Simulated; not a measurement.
# C₇H₇NO₂: a ladder of functionals and wavefunction methods, part 2 of 2

Gaussian basis; functionals in def2-TZVPP, the program's frozen cores in correlated methods. Earlier steps stand in the parts before.

### 16 ωB97X-V (range-separated)

Input file in.yaml:

```yaml
crystal:
  periodic: [false, false, false]
  atoms:
    - {symbol: C, position_ang: [1.889371, -1.685416, -0.125884]}
    - {symbol: C, position_ang: [0.739401, -0.735335, -0.257986]}
    - {symbol: C, position_ang: [0.125727, -0.516800, -1.489646]}
    - {symbol: C, position_ang: [-0.921713, 0.381734, -1.626414]}
    - {symbol: C, position_ang: [-1.386046, 1.086433, -0.529512]}
    - {symbol: C, position_ang: [-0.774162, 0.860911, 0.689672]}
    - {symbol: N, position_ang: [-1.254457, 1.592036, 1.867662]}
    - {symbol: O, position_ang: [-2.167670, 2.372618, 1.708349]}
    - {symbol: O, position_ang: [-0.708321, 1.371418, 2.927009]}
    - {symbol: C, position_ang: [0.271031, -0.031280, 0.843818]}
    - {symbol: H, position_ang: [1.811846, -2.504192, -0.843015]}
    - {symbol: H, position_ang: [1.939828, -2.110794, 0.877330]}
    - {symbol: H, position_ang: [2.837870, -1.173266, -0.313716]}
    - {symbol: H, position_ang: [0.475435, -1.064577, -2.358537]}
    - {symbol: H, position_ang: [-1.382600, 0.531536, -2.595362]}
    - {symbol: H, position_ang: [-2.201962, 1.791966, -0.599034]}
    - {symbol: H, position_ang: [0.706403, -0.166994, 1.825267]}
basis:
  gaussian: {orbitals: def2-TZVPP}
hamiltonian: {xc: {name: wB97X-V}}
output: {orbitals: {seedname: orbitals}}
```

Launch:

```console
$ dft run in.yaml --threads 2 --pin off --events-out ev --progress --plain --max-ram 22528MiB --backend cuda --devices 0, --max-vram 18GiB
```

The program printed (excerpt; [...] marks lines left out):

```text
Functional definition: wB97X-V
  name "wB97X-V"
  cite "Mardirossian & Head-Gordon, Phys. Chem. Chem. Phys. 16, 9904 (2014) doi:10.1039/C3CP54374A"
  cite "Becke, J. Chem. Phys. 107, 8554 (1997) doi:10.1063/1.475007"
  cite "Vydrov & Van Voorhis, J. Chem. Phys. 133, 244103 (2010) doi:10.1063/1.3521275"
[...]
      + integral(e_c_pw_opposite_spin*poly(b97_u_opposite, cos0, cos1)) + vv10(b, c)
2130 factors; their error is unknown
502 factors; integrals over basis functions are off by at most 8.8e-6 eV
[...]
mean field -12955.62881913 eV, -476.1105774625 hartree, gradient 2.8e-5 eV, S^2 0.000000; 0 other end points of the search recorded, 0 dependent functions left out
reference -12955.62881696 eV, -476.1105773828 hartree; 36, 36 occupied and 372, 372 virtual orbitals, 2130 factors
Total energy: -12955.62881696 eV, -476.1105773828 hartree
```

It took 7 s on 1 × H100 (card shared with other runs) with 2 threads of AMD EPYC 7R13, shared host; peak host memory 1 GiB.

Atomisation energy: 1856.1 kcal/mol (free atoms -12875.141 eV, run apart). HOMO -9.88 eV, LUMO -0.25 eV.

### 17 ωB97M-V (range-separated)

Edit in.yaml of step 16 so:

```diff
@@ -22,3 +22,3 @@
   gaussian: {orbitals: def2-TZVPP}
-hamiltonian: {xc: {name: wB97X-V}}
-output: {orbitals: {seedname: orbitals}}
+hamiltonian: {xc: {name: wB97M-V}}
+output: {forces: true, orbitals: {seedname: orbitals}}
```

Same command.

The program printed (excerpt; [...] marks lines left out):

```text
Functional definition: wB97M-V
  name "wB97M-V"
  cite "Mardirossian & Head-Gordon, J. Chem. Phys. 144, 214110 (2016) doi:10.1063/1.4952647"
  cite "Becke, J. Chem. Phys. 107, 8554 (1997) doi:10.1063/1.475007"
  cite "Vydrov & Van Voorhis, J. Chem. Phys. 133, 244103 (2010) doi:10.1063/1.3521275"
  # Of w^i u^j: cxij and so on, Table III.
[...]
  gx(w, u) = 1 - cx + cx01*u + cx10*w
[...]
Atom 13 at     0.475435    -1.064577    -2.358537 Å, force    -0.021993     0.034490     0.060110 eV/Å
Atom 14 at    -1.382600     0.531536    -2.595362 Å, force     0.034985    -0.010167     0.074552 eV/Å
Atom 15 at    -2.201962     1.791966    -0.599034 Å, force     0.062327    -0.056988    -0.005825 eV/Å
Atom 16 at     0.706403    -0.166994     1.825267 Å, force    -0.021331    -0.001725    -0.073013 eV/Å
Dipole moment:     0.395683    -0.532924    -0.741792 e Å
```

Wall time 6 s (1 × H100 (card shared with other runs) with 2 threads of AMD EPYC 7R13, shared host); peak host memory 1.1 GiB.

Atomisation energy: 1857.5 kcal/mol (free atoms -12874.535 eV, run apart). HOMO -9.81 eV, LUMO -0.27 eV.

### 18 B2PLYP (double hybrid)

Edit in.yaml of step 17 so:

```diff
@@ -22,3 +22,2 @@
   gaussian: {orbitals: def2-TZVPP}
-hamiltonian: {xc: {name: wB97M-V}}
-output: {forces: true, orbitals: {seedname: orbitals}}
+hamiltonian: {xc: {name: B2PLYP}}
```

The command is unchanged.

The program printed (excerpt; [...] marks lines left out):

```text
Functional definition: B2PLYP
  name "B2PLYP"
  cite "Grimme, J. Chem. Phys. 124, 034108 (2006) doi:10.1063/1.2148954"
  cite "Becke, Phys. Rev. A 38, 3098 (1988) doi:10.1103/PhysRevA.38.3098"
  cite "Lee, Yang & Parr, Phys. Rev. B 37, 785 (1988) doi:10.1103/PhysRevB.37.785"
[...]
2508 factors; integrals over basis functions are off by at most 1.0e-3 eV
[...]
mean field -12933.35218980 eV, -475.2919264342 hartree, gradient 2.2e-6 eV, S^2 0.000000; 0 other end points of the search recorded, 0 dependent functions left out
10 core orbitals not correlated: weight in the atoms' cores, before any rotation towards them, 1.000 or more for the frozen orbitals, at most 0.000 for the correlated occupied ones
reference -12933.35239153 eV, -475.2919338476 hartree; 26, 26 occupied and 372, 372 virtual orbitals, 2508 factors
second order -59.62527059 eV of doubles, -0.00000000 eV of singles
Total energy: -12949.45121459 eV, -475.8835546828 hartree
```

Run time: 4.6 s. Hardware: 1 × H100 (card shared with other runs) with 2 threads of AMD EPYC 7R13, shared host; peak host memory 2 GiB.

With the free atoms at this level, -12869.697 eV in sum, the atomisation energy is 1839.2 kcal/mol.

### 19 PBE-QIDH (double hybrid)

Edit in.yaml of step 18 so:

```diff
@@ -22,2 +22,2 @@
   gaussian: {orbitals: def2-TZVPP}
-hamiltonian: {xc: {name: B2PLYP}}
+hamiltonian: {xc: {name: PBE-QIDH}}
```

The command is unchanged.

The program printed (excerpt; [...] marks lines left out):

```text
Functional definition: PBE-QIDH
  name "PBE-QIDH"
  cite "Brémond, Sancho-García, Pérez-Jiménez & Adamo, J. Chem. Phys. 141, 031101 (2014) doi:10.1063/1.4890314"
  cite "Perdew, Burke & Ernzerhof, Phys. Rev. Lett. 77, 3865 (1996) doi:10.1103/PhysRevLett.77.3865"
[...]
2508 factors; integrals over basis functions are off by at most 1.0e-3 eV
[...]
mean field -12924.21371972 eV, -474.9560938530 hartree, gradient 3.3e-6 eV, S^2 0.000000; 0 other end points of the search recorded, 0 dependent functions left out; unrestricted orbitals would lower it
10 core orbitals not correlated: weight in the atoms' cores, before any rotation towards them, 1.000 or more for the frozen orbitals, at most 0.000 for the correlated occupied ones
reference -12924.21373347 eV, -474.9560943584 hartree; 26, 26 occupied and 372, 372 virtual orbitals, 2508 factors
second order -55.19146678 eV of doubles, -0.00000000 eV of singles
Total energy: -12942.61088907 eV, -475.6321773564 hartree
```

Wall time 4.8 s (1 × H100 (card shared with other runs) with 2 threads of AMD EPYC 7R13, shared host); peak host memory 2 GiB.

With the free atoms at this level, -12862.230 eV in sum, the atomisation energy is 1853.6 kcal/mol.

### 20 Frontier levels by functional

Dipoles come from the runs that computed forces. Levels are read from the orbital files that the runs wrote:

```tsv
functional	HOMO (eV)	LUMO (eV)	gap (eV)	dipole (D)
LDA (SPW92)	-6.90	-3.54	3.36	
PBE-D4	-6.66	-3.25	3.41	4.67
revPBE-D4	-6.57	-3.15	3.42	
BLYP-D4	-6.56	-3.13	3.43	
r2SCAN-D4	-6.92	-3.19	3.73	4.84
B97M-V	-6.88	-3.09	3.78	
PBE0-D4	-7.75	-2.39	5.35	
B3LYP-D4	-7.53	-2.62	4.92	4.89
r2SCANh-D4	-7.31	-2.87	4.44	
r2SCAN0-D4	-7.88	-2.37	5.51	
HSE06-D4	-7.35	-2.77	4.59	
BHLYP-D4	-8.57	-1.40	7.17	
CAM-B3LYP-D4	-8.95	-1.33	7.62	
LC-ωPBE	-10.23	-0.25	9.99	
ωB97X-V	-9.88	-0.25	9.63	
ωB97M-V	-9.81	-0.27	9.54	4.78
```

### 21 CCSD(T) in def2-SVP

Edit in.yaml of step 19 so:

```diff
@@ -21,3 +21,3 @@
 basis:
-  gaussian: {orbitals: def2-TZVPP}
-hamiltonian: {xc: {name: PBE-QIDH}}
+  gaussian: {orbitals: def2-SVP}
+correlation: {method: ccsd_t}
```

Same command.

The program printed (excerpt; [...] marks lines left out):

```text
Functional definition: HF
  name "HF"
  cite "Fock, Z. Phys. 61, 126 (1930) doi:10.1007/BF01340294"
  parent pbe
[...]
1781 factors; integrals over basis functions are off by at most 1.6e-3 eV
[...]
mean field -12866.89646089 eV, -472.8497234419 hartree, gradient 1.6e-6 eV, S^2 0.000000; 0 other end points of the search recorded, 0 dependent functions left out; unrestricted orbitals would lower it
[...]
reference -12866.89646089 eV, -472.8497234419 hartree; 26, 26 occupied and 139, 139 virtual orbitals, 1781 factors
second order -39.83123102 eV of doubles, -0.00000000 eV of singles
cycle   1  -39.29153881 eV  change    5.4e-1 eV  update   1.7e-1
[...]
cycle  10  -40.82935057 eV  change   -5.3e-5 eV  update   3.4e-5
perturbative correction -1.77517992 eV, -0.0652366588 hartree
Total energy: -12909.50099138 eV, -474.4154110591 hartree
```

It took 4 s on 1 × H100 (card shared with other runs) with 2 threads of AMD EPYC 7R13, shared host; peak host memory 0.94 GiB.

### 22 CCSD(T) in def2-TZVPP

Edit in.yaml of step 21 so:

```diff
@@ -21,3 +21,4 @@
 basis:
-  gaussian: {orbitals: def2-SVP}
+  gaussian: {orbitals: def2-TZVPP}
 correlation: {method: ccsd_t}
+output: {orbitals: {seedname: orbitals}}
```

Same command.

The program printed (excerpt; [...] marks lines left out):

```text
Functional definition: HF
  name "HF"
  cite "Fock, Z. Phys. 61, 126 (1930) doi:10.1007/BF01340294"
  parent pbe
[...]
2508 factors; integrals over basis functions are off by at most 1.0e-3 eV
[...]
mean field -12881.72487292 eV, -473.3946575332 hartree, gradient 2.1e-6 eV, S^2 0.000000; 0 other end points of the search recorded, 0 dependent functions left out; unrestricted orbitals would lower it
[...]
reference -12881.72487292 eV, -473.3946575332 hartree; 26, 26 occupied and 372, 372 virtual orbitals, 2508 factors
second order -48.74986557 eV of doubles, -0.00000000 eV of singles
cycle   1  -47.31127111 eV  change     1.4e0 eV  update   1.9e-1
[...]
cycle  12  -49.06039139 eV  change   -2.4e-5 eV  update   6.8e-6
perturbative correction -2.60529258 eV, -0.0957427363 hartree
Total energy: -12933.39055689 eV, -475.2933363986 hartree
```

Run time: 35 s. Hardware: 1 × H100 (card shared with other runs) with 2 threads of AMD EPYC 7R13, shared host; peak host memory 2.9 GiB.

### 23 MP2 in def2-QZVPP

Edit in.yaml of step 22 so:

```diff
@@ -21,4 +21,3 @@
 basis:
-  gaussian: {orbitals: def2-TZVPP}
-correlation: {method: ccsd_t}
-output: {orbitals: {seedname: orbitals}}
+  gaussian: {orbitals: "def2-QZVPP.json"}
+correlation: {method: mp2}
```

Launched as before.

The program printed (excerpt; [...] marks lines left out):

```text
Functional definition: HF
  name "HF"
  cite "Fock, Z. Phys. 61, 126 (1930) doi:10.1007/BF01340294"
  parent pbe
[...]
4775 factors; integrals over basis functions are off by at most 1.0e-3 eV
[...]
mean field -12882.28069499 eV, -473.4150836173 hartree, gradient 1.7e-6 eV, S^2 0.000000; 0 other end points of the search recorded, 0 dependent functions left out; unrestricted orbitals would lower it
10 core orbitals not correlated: weight in the atoms' cores, before any rotation towards them, 1.000 or more for the frozen orbitals, at most 0.000 for the correlated occupied ones
reference -12882.28069499 eV, -473.4150836173 hartree; 26, 26 occupied and 744, 744 virtual orbitals, 4775 factors
second order -52.05876295 eV of doubles, -0.00000000 eV of singles
Total energy: -12934.33945794 eV, -475.3282078690 hartree
```

Run time: 9 s. Hardware: 1 × H100 (card shared with other runs) with 2 threads of AMD EPYC 7R13, shared host; peak host memory 1.5 GiB.

The pieces so far (eV):

```tsv
basis	HF	MP2 correlation	CCSD correlation	(T)	total
def2-SVP	-12866.8965	-39.8312	-40.8294	-1.7752	-12909.5010
def2-TZVPP	-12881.7249	-48.7499	-49.0604	-2.6053	-12933.3906
def2-QZVPP	-12882.2807	-52.0588			-12934.3395 (MP2)
```

The report of the def2-TZVPP run gives T1 = 0.0148.

### 24 From triple and quadruple zeta to the limit

No new run: Hartree-Fock is extrapolated as exp(−7.88√X) and correlation as X^−2.97, with X = 3 and 4; only MP2 was run in the larger set, so CCSD(T) minus MP2 is added from the smaller one.

```tsv
level	energy at the limit (eV)
HF	-12882.3573
MP2	-12936.8670
CCSD	-12937.1776
CCSD(T)	-12939.7829
```

### 25 RPA on PBE orbitals

Edit in.yaml of step 23 so:

```diff
@@ -21,3 +21,4 @@
 basis:
-  gaussian: {orbitals: "def2-QZVPP.json"}
-correlation: {method: mp2}
+  gaussian: {orbitals: def2-TZVPP}
+hamiltonian: {xc: pbe}
+correlation: {method: rpa}
```

The command is unchanged.

The program printed (excerpt; [...] marks lines left out):

```text
Functional definition: PBE
  name "PBE"
  cite "Perdew, Burke & Ernzerhof, Phys. Rev. Lett. 77, 3865 (1996) doi:10.1103/PhysRevLett.77.3865"
  parent pbe
[...]
2508 factors; integrals over basis functions are off by at most 1.0e-3 eV
[...]
mean field -12944.68127463 eV, -475.7082626225 hartree, gradient 1.2e-6 eV, S^2 0.000000; 0 other end points of the search recorded, 0 dependent functions left out
10 core orbitals not correlated: weight in the atoms' cores, before any rotation towards them, 1.000 or more for the frozen orbitals, at most 0.000 for the correlated occupied ones
reference -12878.93766766 eV, -473.2922296289 hartree; 26, 26 occupied and 372, 372 virtual orbitals, 2508 factors
Total energy: -12954.18749745 eV, -476.0576098677 hartree
```

Wall time 4.3 s (1 × H100 (card shared with other runs) with 2 threads of AMD EPYC 7R13, shared host); peak host memory 2 GiB.

RPA correlation: -75.250 eV. No RPA run of the hydrogen atom was made, so RPA has no atomisation energy below.

### 26 The ladder

Free atoms (7 C, 1 N, 2 O, 7 H) were run apart at each level; the atomisation energy is their sum less the molecule, without zero-point or spin-orbit terms.

Differences are taken before rounding.

```tsv
method	rung	atomisation energy (kcal/mol)	from CCSD(T)/CBS (kcal/mol)	time
LDA (SPW92)	LDA	2200.8	+356.2	3.7 s
PBE-D4	GGA	1948.8	+104.2	4 s
revPBE-D4	GGA	1891.3	+46.7	3.4 s
BLYP-D4	GGA	1876.7	+32.1	3.2 s
r2SCAN-D4	meta-GGA	1872.8	+28.2	4.2 s
B97M-V	meta-GGA	1863.5	+18.9	3.6 s
PBE0-D4	hybrid	1886.0	+41.4	4.5 s
B3LYP-D4	hybrid	1858.4	+13.9	3.2 s
r2SCANh-D4	hybrid	1852.8	+8.3	4.9 s
r2SCAN0-D4	hybrid	1824.0	-20.5	3.4 s
HSE06-D4	hybrid	1887.9	+43.4	2.7 s
BHLYP-D4	hybrid	1769.8	-74.7	3.4 s
CAM-B3LYP-D4	range-separated	1861.7	+17.2	3.4 s
LC-ωPBE	range-separated	1860.6	+16.0	2.5 s
ωB97X-V	range-separated	1856.1	+11.5	7 s
ωB97M-V	range-separated	1857.5	+13.0	6 s
B2PLYP	double hybrid	1839.2	-5.4	4.6 s
PBE-QIDH	double hybrid	1853.6	+9.1	4.8 s
HF/def2-TZVPP	wavefunction	1264.2	-580.3	
MP2/def2-TZVPP	wavefunction	1860.7	+16.1	
CCSD/def2-TZVPP	wavefunction	1747.3	-97.3	
CCSD(T)/def2-SVP	wavefunction	1767.0	-77.5	4 s
CCSD(T)/def2-TZVPP	wavefunction	1793.4	-51.1	35 s
MP2/CBS	wavefunction	1911.8	+67.2	
CCSD(T)/CBS	wavefunction	1844.6	0	44 s
```

Among the levels timed on like hardware and quicker than the yardstick, those that no quicker one beats, quickest first: LC-ωPBE (2.5 s, +16.0 kcal/mol); B3LYP-D4 (3.2 s, +13.9 kcal/mol); B2PLYP (4.6 s, -5.4 kcal/mol). Runs this short are mostly start-up, so their order is noise.

LDA (SPW92), LC-ωPBE, B2PLYP, PBE-QIDH carry no dispersion term (for B3LYP, D4 adds 17.8 kcal/mol).

Times are those of the molecule's run; HF, MP2 and CCSD come out of the CCSD(T) runs, and the limit's time is the sum of the runs that it needs.

### 27 Summary of results

What follows sums up all 2 parts.

| quantity | value |
| --- | --- |
| atomisation energy, CCSD(T)/CBS | 1844.6 kcal/mol |
| functionals within 9.2 kcal/mol (0.5 %) | r2SCANh-D4, B2PLYP, PBE-QIDH |
| farthest beyond LDA | PBE-D4 (+104.2 kcal/mol) |
| mean size of error, GGA | 61.0 kcal/mol |
| mean size of error, meta-GGA | 23.6 kcal/mol |
| mean size of error, hybrid | 33.7 kcal/mol |
| mean size of error, range-separated | 14.4 kcal/mol |
| mean size of error, double hybrid | 7.2 kcal/mol |
| gap, smallest and largest | 3.36 eV (LDA (SPW92)), 9.99 eV (LC-ωPBE) |
| T1 diagnostic | 0.0148 |
| triples share of the correlation energy | 5.0 % |

The LDA atomisation energy is off by 356.2 kcal/mol (19 %): it overbinds. PBE-D4 misses by +104.2 kcal/mol. Double hybrids carry the basis error of their MP2 part in triple zeta, and no dispersion term here, so their miss is partly the set-up's. Taken by rung, double hybrid functionals do best (7.2 kcal/mol on average) and GGA ones worst beyond LDA (61.0 kcal/mol). The reference freezes the cores and leaves out relativity and excitations past (T), so misses under about 9.2 kcal/mol can't be ranked. Hartree-Fock recovers 69 % of the binding; the rest is correlation. CCSD(T) in def2-SVP is off by -77.5 kcal/mol, which most functionals beat. The gap grows from 3.4 to 10.0 eV across the functionals, mostly with the share of exact exchange. The restricted reference is unstable towards a spin-broken one.

For cost: B2PLYP gets within 5.4 kcal/mol in 4.6 s, where CCSD(T)/CBS took 44 s.
